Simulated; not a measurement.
A run of the program:

Contents of input.yaml:

```yaml
crystal:
  lattice:
    - [2.8156310853, 0.0, 0.0]
    - [-0.9649541523, 2.6451166123, 0.0]
    - [0.0, 0.0, 24.04279682]
  atoms:
    - { symbol: Ta, position: [0.0, 0.0, 0.3119437417] }
    - { symbol: W, position: [0.5, 0.5, 0.4059718708] }
    - { symbol: Ta, position: [0.0, 0.0, 0.5] }
    - { symbol: W, position: [0.5, 0.5, 0.5940281292] }
    - { symbol: Ta, position: [0.0, 0.0, 0.6880562583] }
hamiltonian:
  xc: pbe
  pseudopotentials: { kind: paw }
kpoints:
  mp_grid: { grid: [10, 10, 1] }
scf:
  occupations: { method: fermi_dirac, width: 0.05 }
output:
  forces: true
  eigenvalues: true
  write_density: true
  write_potential: true
  elf: true
  volumetric_format: npy
efield:
  axis: 3
  dipole_correction: true
  ramp_width: 0.04
```

Potentials or basis: built-in PAW.

The run is started by

```bash
$ dft run input.yaml --threads 4 --pin off --max-ram 11264MiB --backend cpu --events-out ev --progress --plain --runs-dir out
```

Hardware: 4 threads of Arm Neoverse V1, with other jobs on the host.

Problem. How long does it take, and how much memory?

Solution. Run time: 10 s on 4 threads of Arm Neoverse V1, with other jobs on the host, peak memory 0.56 GiB. Counts: scf iterations 9, plane waves 3503, k points 31, bands 41.
